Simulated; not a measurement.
# C2H6CuFS: one molecule under many settings

How do the results and run time of C2H6CuFS respond when the settings are drawn wide?

Program: an electronic-structure code, Gaussian basis. Level of theory: the settings change from run to run. These are calculated values, not measurements.

2 further runs of the same task are left out: 2 set aside as unsound or not needed.

### Step 1. The relaxed structure

The structure was relaxed beforehand with PBE0-D4 in a triple-zeta def2 set.

11 atoms, charge 0, spin multiplicity 1.

Atoms are counted from 1 here; the program's logs count them from 0.

Bond lengths: C1–S2 1.801 Å, C1–H6 1.089 Å, C1–H7 1.091 Å, C1–H8 1.089 Å, S2–C3 1.801 Å, S2–Cu4 2.138 Å, C3–H9 1.089 Å, C3–H10 1.089 Å, C3–H11 1.091 Å, Cu4–F5 1.767 Å. Angles: S2–C1–H6 107.1°, S2–C1–H7 109.2°, S2–C1–H8 111.0°, H6–C1–H7 109.4°, H6–C1–H8 109.5°, H7–C1–H8 110.6°, C1–S2–C3 100.2°, C1–S2–Cu4 106.5°, C3–S2–Cu4 106.5°, S2–C3–H9 107.1°, S2–C3–H10 111.0°, S2–C3–H11 109.2°, H9–C3–H10 109.5°, H9–C3–H11 109.4°, H10–C3–H11 110.6°, S2–Cu4–F5 179.6°.

### Step 2. wPBEh/def2-SVP

Set apart from the defaults: coordinates scaled by 0.92, the search for lower states set to off.

The input, in.yaml:

```yaml
crystal:
  periodic: [false, false, false]
  atoms:
    - {symbol: C, position_ang: [-0.873937, 0.158655, 1.089730]}
    - {symbol: S, position_ang: [0.143978, 0.775328, -0.062865]}
    - {symbol: C, position_ang: [1.375834, -0.330144, 0.010435]}
    - {symbol: Cu, position_ang: [-0.746115, 0.506424, -1.796462]}
    - {symbol: F, position_ang: [-1.480649, 0.294579, -3.231638]}
    - {symbol: H, position_ang: [-1.690855, 0.738916, 1.102231]}
    - {symbol: H, position_ang: [-0.422173, 0.199890, 1.984669]}
    - {symbol: H, position_ang: [-1.136832, -0.783079, 0.870754]}
    - {symbol: H, position_ang: [2.044783, -0.072710, -0.689885]}
    - {symbol: H, position_ang: [1.039722, -1.255970, -0.173419]}
    - {symbol: H, position_ang: [1.806504, -0.284329, 0.915493]}
basis:
  gaussian: {orbitals: def2-SVP}
hamiltonian: {xc: {name: wPBEh}}
scf: {lower_state_search: off}
```

Launch:

```console
> dft run in.yaml --threads 2 --pin off --events-out ev --progress --plain --max-ram 32768MiB --backend cpu
```

The log of the run:

```text
Functional definition: wPBEh
  name "wPBEh"
  cite "Heyd, Scuseria & Ernzerhof, J. Chem. Phys. 118, 8207 (2003) doi:10.1063/1.1564060"
  cite "Krukau, Vydrov, Izmaylov & Scuseria, J. Chem. Phys. 125, 224106 (2006) doi:10.1063/1.2404663"
  cite "Heyd & Scuseria, J. Chem. Phys. 120, 7274 (2004) doi:10.1063/1.1668634"
  cite "Ernzerhof & Perdew, J. Chem. Phys. 109, 3313 (1998) doi:10.1063/1.476928"
  cite "Perdew, Burke & Ernzerhof, Phys. Rev. Lett. 77, 3865 (1996) doi:10.1103/PhysRevLett.77.3865"
  parent pbe
  parameter a = 0.25
  parameter omega = 0.11/bohr
  exchange = wpbe_x - a*pbe_x_sr(omega) + a*exact_x_sr(omega)
  correlation = pbe_c
these checks for a lower state are left out or cut short: stability, starts, cluster_reference, orbital_swaps, neighbouring_geometries, increment
1228 factors; integrals over basis functions are off by at most 1.2e-3 eV
88 factors; integrals over basis functions are off by at most 3.8e-7 eV
mean field evaluation 1: about -60324.7246 eV, gradient 7.3e1 eV
mean field evaluation 2: about -60268.9941 eV, gradient 2.2e2 eV
mean field evaluation 4: about -60334.9160 eV, gradient 1.6e1 eV
mean field evaluation 8: about -60335.5600 eV, gradient 1.8e0 eV
mean field evaluation 16: about -60335.5659 eV, gradient 1.9e-4 eV
mean field -60335.56593052 eV, -2217.2911510311 hartree, gradient 3.9e-6 eV, S^2 0.000000; 0 other end points of the search recorded, 0 dependent functions left out
reference -60335.56599657 eV, -2217.2911534584 hartree; 36, 36 occupied and 85, 85 virtual orbitals, 1228 factors
Total energy: -60335.56599657 eV, -2217.2911534584 hartree
Checks for a lower state left out: stability, starts, cluster_reference, orbital_swaps, neighbouring_geometries, increment
```

Run time: 6.5 s. Hardware: 2 threads, shared host.

### Step 3. CAM-B3LYP/def2-TZVPP

This run has coordinates scaled by 1.25.

The input, in.yaml:

```yaml
crystal:
  periodic: [false, false, false]
  atoms:
    - {symbol: C, position_ang: [-1.187414, 0.215564, 1.480611]}
    - {symbol: S, position_ang: [0.195622, 1.053435, -0.085414]}
    - {symbol: C, position_ang: [1.869339, -0.448565, 0.014178]}
    - {symbol: Cu, position_ang: [-1.013744, 0.688076, -2.440845]}
    - {symbol: F, position_ang: [-2.011751, 0.400244, -4.390812]}
    - {symbol: H, position_ang: [-2.297357, 1.003961, 1.497596]}
    - {symbol: H, position_ang: [-0.573605, 0.271590, 2.696561]}
    - {symbol: H, position_ang: [-1.544609, -1.063967, 1.183090]}
    - {symbol: H, position_ang: [2.778238, -0.098790, -0.937344]}
    - {symbol: H, position_ang: [1.412665, -1.706481, -0.235624]}
    - {symbol: H, position_ang: [2.454489, -0.386317, 1.243877]}
basis:
  gaussian: {orbitals: def2-TZVPP}
hamiltonian: {xc: {name: CAM-B3LYP}}
output: {forces: true}
```

The command is unchanged.

The log of the run:

```text
Functional definition: CAM-B3LYP
  name "CAM-B3LYP"
  cite "Yanai, Tew & Handy, Chem. Phys. Lett. 393, 51 (2004) doi:10.1016/j.cplett.2004.06.011"
  cite "Iikura, Tsuneda, Yanai & Hirao, J. Chem. Phys. 115, 3540 (2001) doi:10.1063/1.1383587"
  cite "Becke, Phys. Rev. A 38, 3098 (1988) doi:10.1103/PhysRevA.38.3098"
  cite "Lee, Yang & Parr, Phys. Rev. B 37, 785 (1988) doi:10.1103/PhysRevB.37.785"
  cite "Vosko, Wilk & Nusair, Can. J. Phys. 58, 1200 (1980) doi:10.1139/p80-159"
  parameter alpha = 0.19
  parameter beta = 0.46
  parameter omega = 0.33/bohr
  parameter ac = 0.81
  # Exact exchange under (alpha + beta erf(omega r))/r, Becke's under what is left of 1/r.
  exchange = (1 - alpha - beta)*b88_x + beta*b88_x_sr(omega) + alpha*exact_x + beta*exact_x_lr(omega)
  correlation = (1 - ac)*vwn5_c + ac*lyp_c
1739 factors; their error is unknown
343 factors; integrals over basis functions are off by at most 5.7e-5 eV
mean field evaluation 1: about -60352.5945 eV, gradient 8.0e1 eV
mean field evaluation 2: about -60104.2485 eV, gradient 4.0e2 eV
mean field evaluation 4: about -60360.8072 eV, gradient 1.9e1 eV
mean field evaluation 8: about -60361.6227 eV, gradient 3.4e-1 eV
mean field evaluation 16: about -60361.6411 eV, gradient 3.8e-3 eV
mean field -60361.64108342 eV, -2218.2493952258 hartree, gradient 6.8e-5 eV, S^2 0.000000; 0 other end points of the search recorded, 0 dependent functions left out
the calculation of the forces begins
reference -60361.64124819 eV, -2218.2494012810 hartree; 36, 36 occupied and 247, 247 virtual orbitals, 1739 factors
Total energy: -60361.64124819 eV, -2218.2494012810 hartree
Atom 0 at    -1.187414     0.215564     1.480611 Å, force    -1.176807    -0.532225     1.160190 eV/Å
Atom 1 at     0.195622     1.053435    -0.085414 Å, force    -0.056832    -3.577720     1.501845 eV/Å
Atom 2 at     1.869339    -0.448565     0.014178 Å, force     1.356180    -1.082554    -0.054981 eV/Å
Atom 3 at    -1.013744     0.688076    -2.440845 Å, force    -0.732307    -0.311566    -1.385373 eV/Å
Atom 4 at    -2.011751     0.400244    -4.390812 Å, force     1.340610     0.388682     2.618442 eV/Å
Atom 5 at    -2.297357     1.003961     1.497596 Å, force     3.952982    -2.607926    -0.239088 eV/Å
Atom 6 at    -0.573605     0.271590     2.696561 Å, force    -1.940494    -0.121103    -4.350014 eV/Å
Atom 7 at    -1.544609    -1.063967     1.183090 Å, force     1.386280     4.468891     0.863221 eV/Å
Atom 8 at     2.778238    -0.098790    -0.937344 Å, force    -3.303129    -1.031433     3.241917 eV/Å
Atom 9 at     1.412665    -1.706481    -0.235624 Å, force     1.384362     4.469300     0.864157 eV/Å
Atom 10 at     2.454489    -0.386317     1.243877 Å, force    -2.210846    -0.062346    -4.220316 eV/Å
Dipole moment:     0.960339    -0.213788     2.098627 e Å
```

Wall time 22 s (2 threads, shared host); peak memory 1.1 GiB.

Largest force 4.765 eV/Å, dipole 11.13 D.

### Step 4. BHLYP/cc-pVTZ-DK

Options: atoms shaken by 0.15 Å.

The input, in.yaml:

```yaml
crystal:
  periodic: [false, false, false]
  atoms:
    - {symbol: C, position_ang: [-1.008939, -0.006364, 1.248918]}
    - {symbol: S, position_ang: [0.235000, 0.913708, -0.025896]}
    - {symbol: C, position_ang: [1.574961, -0.176866, 0.117780]}
    - {symbol: Cu, position_ang: [-0.887192, 0.470745, -2.120601]}
    - {symbol: F, position_ang: [-1.814220, 0.625070, -3.568033]}
    - {symbol: H, position_ang: [-1.636168, 0.784384, 1.259133]}
    - {symbol: H, position_ang: [-0.506830, 0.154375, 2.021798]}
    - {symbol: H, position_ang: [-1.261408, -0.744600, 0.987161]}
    - {symbol: H, position_ang: [1.917869, -0.134615, -0.749592]}
    - {symbol: H, position_ang: [1.214958, -1.403871, 0.009441]}
    - {symbol: H, position_ang: [2.101341, -0.304745, 0.913407]}
basis:
  gaussian: {orbitals: cc-pVTZ-DK}
hamiltonian: {xc: {name: BHLYP}}
```

Same command.

The log of the run:

```text
Functional definition: BHLYP
  name "BHLYP"
  cite "Becke, J. Chem. Phys. 98, 1372 (1993) doi:10.1063/1.464304"
  cite "Becke, Phys. Rev. A 38, 3098 (1988) doi:10.1103/PhysRevA.38.3098"
  cite "Lee, Yang & Parr, Phys. Rev. B 37, 785 (1988) doi:10.1103/PhysRevB.37.785"
  parameter a = 0.5
  exchange = (1 - a)*b88_x + a*exact_x
  correlation = lyp_c
1918 factors; their error is unknown
mean field evaluation 1: about -60767.9536 eV, gradient 9.2e1 eV
mean field evaluation 2: about -60694.2249 eV, gradient 3.1e2 eV
mean field evaluation 4: about -60780.2443 eV, gradient 1.5e1 eV
mean field evaluation 8: about -60780.4675 eV, gradient 1.6e-1 eV
mean field evaluation 16: about -60780.9064 eV, gradient 1.8e-3 eV
mean field -60780.90643246 eV, -2233.6571126147 hartree, gradient 4.7e-5 eV, S^2 0.000000; 0 other end points of the search recorded, 0 dependent functions left out
reference -60780.90663254 eV, -2233.6571199677 hartree; 36, 36 occupied and 240, 240 virtual orbitals, 1918 factors
Total energy: -60780.90663254 eV, -2233.6571199677 hartree
Relativity: scalar
```

Run time: 14 s. Hardware: 2 threads, shared host; peak memory 0.74 GiB.

### Step 5. wB97X-V/def2-TZVP

This run has atoms shaken by 0.08 Å.

The input, in.yaml:

```yaml
crystal:
  periodic: [false, false, false]
  atoms:
    - {symbol: C, position_ang: [-1.030792, 0.190278, 1.076283]}
    - {symbol: S, position_ang: [0.104053, 0.926830, -0.129089]}
    - {symbol: C, position_ang: [1.412942, -0.354851, 0.063017]}
    - {symbol: Cu, position_ang: [-0.842776, 0.573839, -1.953054]}
    - {symbol: F, position_ang: [-1.568281, 0.275819, -3.518721]}
    - {symbol: H, position_ang: [-1.919893, 0.856090, 1.183933]}
    - {symbol: H, position_ang: [-0.638720, 0.226766, 2.225587]}
    - {symbol: H, position_ang: [-1.167820, -0.829703, 0.856744]}
    - {symbol: H, position_ang: [2.352284, -0.096418, -0.732093]}
    - {symbol: H, position_ang: [1.172319, -1.360848, 0.001859]}
    - {symbol: H, position_ang: [2.206809, -0.286848, 0.921441]}
basis:
  gaussian: {orbitals: def2-TZVP}
hamiltonian: {xc: {name: wB97X-V}}
output: {forces: true}
```

Launched as before.

The log of the run:

```text
Functional definition: wB97X-V
  name "wB97X-V"
  cite "Mardirossian & Head-Gordon, Phys. Chem. Chem. Phys. 16, 9904 (2014) doi:10.1039/C3CP54374A"
  cite "Becke, J. Chem. Phys. 107, 8554 (1997) doi:10.1063/1.475007"
  cite "Vydrov & Van Voorhis, J. Chem. Phys. 133, 244103 (2010) doi:10.1063/1.3521275"
  parameter omega = 0.3/bohr
  parameter cx = 0.167
  parameter cx1 = 0.603
  parameter cx2 = 1.194
  parameter css0 = 0.556
  parameter css1 = -0.257
  parameter cos0 = 1.219
  parameter cos1 = -1.850
  parameter b = 6.0
  parameter c = 0.01
  exchange = spin_sum(e_x_unif_sr(omega)*poly(b97_u_x, 1 - cx, cx1, cx2)) + cx*exact_x_sr(omega) + exact_x_lr(omega)
  correlation = spin_sum(e_c_pw_same_spin*poly(b97_u_same, css0, css1))
      + integral(e_c_pw_opposite_spin*poly(b97_u_opposite, cos0, cos1)) + vv10(b, c)
1582 factors; their error is unknown
352 factors; integrals over basis functions are off by at most 1.1e-5 eV
mean field evaluation 1: about -60352.0831 eV, gradient 7.5e1 eV
mean field evaluation 2: about -60310.9811 eV, gradient 2.5e2 eV
mean field evaluation 4: about -60360.0423 eV, gradient 1.2e1 eV
mean field evaluation 8: about -60360.1719 eV, gradient 1.1e-1 eV
mean field evaluation 16: about -60360.2017 eV, gradient 2.9e-3 eV
mean field -60360.20168273 eV, -2218.1964982262 hartree, gradient 9.4e-6 eV, S^2 0.000000; 0 other end points of the search recorded, 0 dependent functions left out
the calculation of the forces begins
reference -60360.20168024 eV, -2218.1964981348 hartree; 36, 36 occupied and 175, 175 virtual orbitals, 1582 factors
Total energy: -60360.20168024 eV, -2218.1964981348 hartree
Atom 0 at    -1.030792     0.190278     1.076283 Å, force     0.596297     2.340964     3.741944 eV/Å
Atom 1 at     0.104053     0.926830    -0.129089 Å, force     1.148812    -1.247691     1.656183 eV/Å
Atom 2 at     1.412942    -0.354851     0.063017 Å, force     5.857143     3.310263    -0.962121 eV/Å
Atom 3 at    -0.842776     0.573839    -1.953054 Å, force     0.046877    -0.097979    -0.315667 eV/Å
Atom 4 at    -1.568281     0.275819    -3.518721 Å, force    -0.243811    -0.053598    -0.375681 eV/Å
Atom 5 at    -1.919893     0.856090     1.183933 Å, force     0.254745    -0.927011    -0.704503 eV/Å
Atom 6 at    -0.638720     0.226766     2.225587 Å, force    -0.225730    -0.002045    -2.819190 eV/Å
Atom 7 at    -1.167820    -0.829703     0.856744 Å, force    -0.807109    -1.146653    -0.477880 eV/Å
Atom 8 at     2.352284    -0.096418    -0.732093 Å, force    -3.137452    -0.816451     1.245968 eV/Å
Atom 9 at     1.172319    -1.360848     0.001859 Å, force    -1.116084    -1.835152    -0.554661 eV/Å
Atom 10 at     2.206809    -0.286848     0.921441 Å, force    -2.373687     0.475354    -0.434392 eV/Å
Dipole moment:     0.651031    -0.115148     1.521699 e Å
```

Run time: 28 s. Hardware: 2 threads, shared host; peak memory 0.88 GiB.

Largest force 6.796 eV/Å, dipole 7.97 D.

(Part 1 of 2 ends here.)
